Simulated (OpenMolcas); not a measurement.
**Eu³⁺ among point charges: CASSCF levels and susceptibility**

Aim: the splitting of the states of Eu³⁺ in the field of 6 point charges, its lowest levels with spin-orbit coupling and its magnetic susceptibility.

The numbers are computed with OpenMolcas 26.06 (state-averaged CASSCF, spin-orbit coupling by RASSI with atomic mean-field integrals), except any that are marked as measured or tabulated.

### 1 The atom as given

- Species: Eu³⁺ (europium, Z = 63, 60 electrons)
- Basis: ANO-RCC-VDZP [7s6p4d2f1g], 68 functions
- Scalar Hamiltonian: DKH2, point nucleus
- Inactive shells: 1s 2s 2p 3s 3p 3d 4s 4p 4d 5s 5p
- Active space: 6 electrons in 7 orbitals (4f)
- Some configurations of this space: 4f6
- Orbitals: optimised for the highest spin of each parity, averaged over all roots

Outer shells as boxes (Hund's rule):

4f6
```
4f [↑ ][↑ ][↑ ][↑ ][↑ ][↑ ][  ]
```

The ion sits among 6 point charges of -0.5 e arranged as a trigonal antiprism (D3d), 2.37 Å from the ion, with a polar angle of 62.4° against the regular 54.74°.

The work runs as a chain of OpenMolcas steps in one folder; each step below is one input file. Labels, J, g values, rates, χT and fits are worked out afterwards by a script from the matrices that RASSI stores. The input lists half of the charges; inversion (Group=XYZ) makes the rest.

### 2 One- and two-electron integrals

Contents of a.inp:

```
&GATEWAY
Coord
1

Eu 0.0 0.0 0.0
Basis=ANO-RCC-VDZP
Group=XYZ
NoMove
AngMom=0.0 0.0 0.0
AMFI
XField
3 Angstrom 0
0.000000 2.100276 1.098063 -0.500000
1.818892 -1.050138 1.098063 -0.500000
1.818892 1.050138 -1.098063 -0.500000
&SEWARD
```

The log of the run:

```text
Basis set label: EU.ANO-RCC...7S6P4D2F1G.

      Electronic valence basis set:
      ------------------
      Associated Effective Charge  63.000000 au
      Associated Actual Charge     63.000000 au
      Nuclear Model: Point charge

      Shell  nPrim  nBasis  Cartesian Spherical Contaminant
         s      25       7        X
         p      22       6        X
         d      15       4                 X
         f      11       2                 X
         g       4       1                 X
                  Relativistic Douglas-Kroll-Hess integrals:
                    - DKH order of Hamiltonian: 2
                    - DKH order of Properties : 0
                  Atomic mean-field integrals
```

### 3 CASSCF: septets of even parity, 7 roots

Contents of a.inp:

```
&RASSCF
FileOrb=start.orb
Symmetry=1
Spin=7
nActEl=6 0 0
Inactive=15 12
Ras2=0 7
CIRoot=7 7 1
SDav=7
CIMx=300
Iter=120 100
PrWF=0.3
OrbListing=Nothing
MaxOrb=0
>>> COPY $Project.JobIph JOB001
```

start.orb holds the contracted functions of the basis, ordered by shell, or the orbitals of the step before.

The log of the run (excerpt; [...] marks lines left out):

```text
[...]
      Number of active orbitals                  7
[...]
      Spin quantum number                      3.0
[...]
      Active orbitals                            0   7
[...]
      Number of CSFs                             7
      Number of root(s) required                 7
[...]
      Convergence after 10 iterations
[...]
      Natural orbitals and occupation numbers for root  1
      sym 2:  -0.000000   1.000000   1.000000   1.000000   1.000000   1.000000   1.000000
      Natural orbitals and occupation numbers for root  2
      sym 2:   1.000000   1.000000   1.000000   1.000000   1.000000   1.000000  -0.000000
      Natural orbitals and occupation numbers for root  3
      sym 2:   1.000000   0.000000   1.000000   1.000000   1.000000   1.000000   1.000000
::    RASSCF root number  1 Total energy: -10835.53792890
::    RASSCF root number  2 Total energy: -10835.53772920
::    RASSCF root number  3 Total energy: -10835.53693566
::    RASSCF root number  4 Total energy: -10835.53693566
::    RASSCF root number  5 Total energy: -10835.53605737
::    RASSCF root number  6 Total energy: -10835.53605737
::    RASSCF root number  7 Total energy: -10835.53575424
```

### 4 Reference wave functions, quintets of even parity, 140 roots

Contents of a.inp:

```
&RASSCF
FileOrb=start.orb
Symmetry=1
Spin=5
nActEl=6 0 0
Inactive=15 12
Ras2=0 7
CIRoot=140 140 1
SDav=140
CIMx=300
Iter=120 100
PrWF=0.3
OrbListing=Nothing
MaxOrb=0
CIOnly
>>> COPY $Project.JobIph JOB002
```

The log of the run (excerpt; [...] marks lines left out):

```text
[...]
      Number of active orbitals                  7
[...]
      Spin quantum number                      2.0
[...]
      Active orbitals                            0   7
[...]
      Number of CSFs                           140
      Number of root(s) required               140
[...]
      Natural orbitals and occupation numbers for root  1
      sym 2:   0.772650   0.819450   0.905382   0.924763   0.913776   0.884582   0.779396
      Natural orbitals and occupation numbers for root  2
      sym 2:   0.771924   0.909165   0.819036   0.924260   0.885343   0.910155   0.780116
      Natural orbitals and occupation numbers for root  3
      sym 2:   0.879197   0.924230   0.908748   0.769301   0.786310   0.821186   0.911028
::    RASSCF root number  1 Total energy: -10835.42638369
::    RASSCF root number  2 Total energy: -10835.42638369
::    RASSCF root number  3 Total energy: -10835.42604972
[...]
::    RASSCF root number 27 Total energy: -10835.40437302
::    RASSCF root number 28 Total energy: -10835.40437302
::    RASSCF root number 29 Total energy: -10835.40409751
::    RASSCF root number 30 Total energy: -10835.40409751
```

CIOnly: the orbitals of an earlier block are kept, and only the CI is solved.

### 5 Reference wave functions, triplets of even parity, 162 roots

Contents of a.inp:

```
&RASSCF
FileOrb=start.orb
Symmetry=1
Spin=3
nActEl=6 0 0
Inactive=15 12
Ras2=0 7
CIRoot=162 162 1
SDav=588
CIMx=300
Iter=120 100
PrWF=0.3
OrbListing=Nothing
MaxOrb=0
CIOnly
>>> COPY $Project.JobIph JOB003
```

The log of the run (excerpt; [...] marks lines left out):

```text
[...]
      Number of active orbitals                  7
[...]
      Spin quantum number                      1.0
[...]
      Active orbitals                            0   7
[...]
      Number of CSFs                           588
      Number of root(s) required               162
[...]
      Natural orbitals and occupation numbers for root  1
      sym 2:   0.846209   0.863341   0.863341   0.852886   0.858674   0.852886   0.862665
      Natural orbitals and occupation numbers for root  2
      sym 2:   0.839858   0.854657   0.852341   0.865113   0.870975   0.863185   0.853872
      Natural orbitals and occupation numbers for root  3
      sym 2:   0.839907   0.854697   0.870941   0.852315   0.863720   0.864755   0.853665
::    RASSCF root number  1 Total energy: -10835.33277465
::    RASSCF root number  2 Total energy: -10835.33276737
::    RASSCF root number  3 Total energy: -10835.33276737
[...]
::    RASSCF root number 27 Total energy: -10835.32316593
::    RASSCF root number 28 Total energy: -10835.32314955
::    RASSCF root number 29 Total energy: -10835.32314955
::    RASSCF root number 30 Total energy: -10835.32310441
```

CIOnly: the orbitals of an earlier block are kept, and only the CI is solved.

### 6 State interaction with spin-orbit coupling

Contents of a.inp:

```
&RASSI
NrOfJobIphs=2 7 77
1 2 3 4 5 6 7
1 2 3 4 5 6 7 8 9 10 11 12 13 14 15 16 17 18 19 20 21 22 23 24 25 26 27
28 29 30 31 32 33 34 35 36 37 38 39 40 41 42 43 44 45 46 47 48 49 50 51
52 53 54 55 56 57 58 59 60 61 62 63 64 65 66 67 68 69 70 71 72 73 74 75
76 77
IphNames
JOB001
JOB002
EJob
SpinOrbit
DIPRint=1.0
SOCoupling=1000.0
Subsets=2
Property=9
'ANGMOM' 1 'ANGMOM' 2 'ANGMOM' 3 'MLTPL  1' 1 'MLTPL  1' 2 'MLTPL  1' 3
'AMFI' 1 'AMFI' 2 'AMFI' 3
SOProperty=3
'ANGMOM' 1 'ANGMOM' 2 'ANGMOM' 3
```

The log of the run (excerpt; [...] marks lines left out):

```text
SPIN-FREE ENERGIES:
  (Shifted by EMIN (a.u.) =     -10835.5379289044)
 SF State       Relative EMIN(au)   Rel lowest level(eV)    D:o, cm**(-1)      L_eff
     1             0.0000000000        0.0000000000              0.0000         3.0
     2             0.0001997020        0.0054341687             43.8295         3.0
     3             0.0009932458        0.0270275954            217.9923         3.0
     4             0.0009932463        0.0270276080            217.9924         3.0
     5             0.0018715357        0.0509270803            410.7546         3.0
     6             0.0018715357        0.0509270803            410.7546         3.0
     7             0.0021746596        0.0591755025            477.2826         3.0
     8             0.1115452157        3.0352999481          24481.3451         2.0
     9             0.1115452157        3.0352999481          24481.3451         2.0
    10             0.1118791876        3.0443877862          24554.6435         2.0
[...]
Eigenvalues of complex Hamiltonian:
   -----------------------------------
  (Shifted by EMIN (a.u.) =     -10835.5379289044)
 SO State       Relative EMIN(au)   Rel lowest level(eV)    D:o, cm**(-1)     J-value
     1            -0.0166513799        0.0000000000              0.0000         0.2
     2            -0.0156225702        0.0279953369            225.7976         1.0
     3            -0.0146999782        0.0531003452            428.2832         0.7
     4            -0.0146999781        0.0531003464            428.2832         0.7
     5            -0.0122078780        0.1209138452            975.2359         1.7
     6            -0.0122078779        0.1209138490            975.2360         1.7
     7            -0.0121672574        0.1220191876            984.1511         2.0
     8            -0.0116894031        0.1350222671           1089.0280         1.1
     9            -0.0116894028        0.1350222760           1089.0281         1.1
    10            -0.0081428517        0.2315288458           1867.4061         2.9
    11            -0.0080778909        0.2332965206           1881.6633         2.8
[...]
```

These steps: 65 s of run time, 1 thread, shared host.

Spin-free states, with their symmetry labels:

```csv
state,degeneracy,E (cm-1),free-ion L (%)
7A2,1,0,F (100)
7A1,1,44,F (100)
7E,2,218,F (100)
7E,2,411,F (100)
7A2,1,477,F (100)
5E,2,24481,D (100)
5E,2,24555,D (100)
5A1,1,24563,D (100)
5A1,1,27937,L (100)
5E,2,27940,L (100)
5E,2,27951,L (100)
5A2,1,27963,L (100)
5E,2,28011,L (100)
5A1,1,28011,L (100)
5E,2,28021,L (100)
5E,2,28094,L (100)
5A2,1,28097,L (100)
quintet,3,28104,L (100)
5E,2,29189,G (100)
5A1,1,29248,G (100)
5A2,1,29253,G (100)
5E,2,29312,G (100)
5E,2,29373,G (100)
5A1,1,29398,G (100)
```

With spin-orbit coupling:

```
E (cm-1)  Degeneracy  Label  2S+1     J  abs mJ (%)                g
     0.0           1     A1     7  0.15     0 (100)                 
   225.8           1     A2     7  1.02     0 (100)                 
   428.3           2      E     7  1.05     1 (100)   0.00 0.00 2.13
   975.2           2      E     7  2.00      1 (94)   0.00 0.00 2.90
   984.2           1     A1     7  1.98     0 (100)                 
    1089           2      E     7  2.03      2 (93)   0.00 0.00 4.60
    1867           1     A2     7  3.00      0 (95)                 
    1882           2      E     7  2.99      1 (99)   0.00 0.00 2.97
    1912           2      E     7  3.00      2 (99)   0.00 0.00 6.13
    1918           1     A1     7  3.03     3 (100)                 
    1925           1     A2     7  3.02      3 (95)                 
    2867           2      E     7  4.01      4 (85)  0.00 0.00 10.23
    2895           1     A1     7  3.99      3 (53)                 
    2939           1     A2     7  4.00     3 (100)                 
    2941           2      E     7  4.00      2 (55)   0.00 0.00 1.23
    2958           2      E     7  4.00      1 (51)   0.00 0.00 0.45
    2968           1     A1     7  4.00      0 (53)                 
    3922           2      E     7  5.01      5 (98)  0.00 0.00 14.69
    4022           2      E     7  5.00      4 (95)  0.00 0.00 11.67
    4070           1     A2     7  5.00      3 (90)                 
    4070           1     A1     7  5.00     3 (100)                 
    4108           2      E     7  5.00      2 (93)   0.00 0.00 5.84
    4134           2      E     7  5.00      1 (90)   0.00 0.00 3.04
    4142           1     A2     7  5.00      0 (90)
```

The table of states holds 24 of 55 computed; the rest, higher up, is left out. Principal g values are given for doublets only; a zero marks a field direction without first-order Zeeman splitting.

Powder χT (cm³ K/mol): 0.01 at 2 K, 0.03 at 5 K, 0.07 at 10 K, 0.13 at 20 K, 0.34 at 50 K, 0.65 at 100 K, 0.91 at 150 K, 1.10 at 200 K, 1.25 at 250 K, 1.37 at 300 K.

Orbitals of the lowest block (energies include the constant potential of the surroundings):

```csv
shell,space,energy (hartree),mean occupation,⟨r²⟩ (bohr²)
1s,inactive,-1790.1797,2.000,0.000645
2s,inactive,-298.8938,2.000,0.0106
2p,inactive,-266.7169,6.000,0.00853
3s,inactive,-68.0470,2.000,0.0706
3p,inactive,-57.7593,6.000,0.0707
3d,inactive,-43.7270,10.000,0.0598
4s,inactive,-14.7612,2.000,0.361
4p,inactive,-11.2597,6.000,0.406
4d,inactive,-6.1990,10.000,0.496
4f,RAS2,,6.000,0.912
5s,inactive,-2.4020,2.000,2.15
5p,inactive,-1.4317,6.000,2.80
```

### 7 Outcome

| quantity | value |
| --- | --- |
| method | CASSCF |
| spin-free ground state | 7A2, 1-fold in its orbital part |
| first state of the same spin within the active space | 7A1 at 43.8 cm⁻¹ |
| lowest level | 1-fold A1 |
| next level | 225.8 cm⁻¹ |
| χT at 300 K | 1.37 cm³ K/mol |
| effective moment at 300 K | 3.31 μB |

**Reading.** The spin-free ground state (7A2) comes to 100 % from free-ion F terms and keeps the highest spin of the shell. The quintets, triplets rest on orbitals optimised for another spin in at least one step, which raises them against the optimised states. Not all states of the active space went into the spin-orbit step. High states of lower spin are left out of the spin-orbit mixing, and CASSCF puts spin-flip levels too high. Point charges carry no covalency, so the field is a model and not that of real ligands.

Cost: the OpenMolcas run behind this needed 65 s of wall time on one thread (processor not recorded).
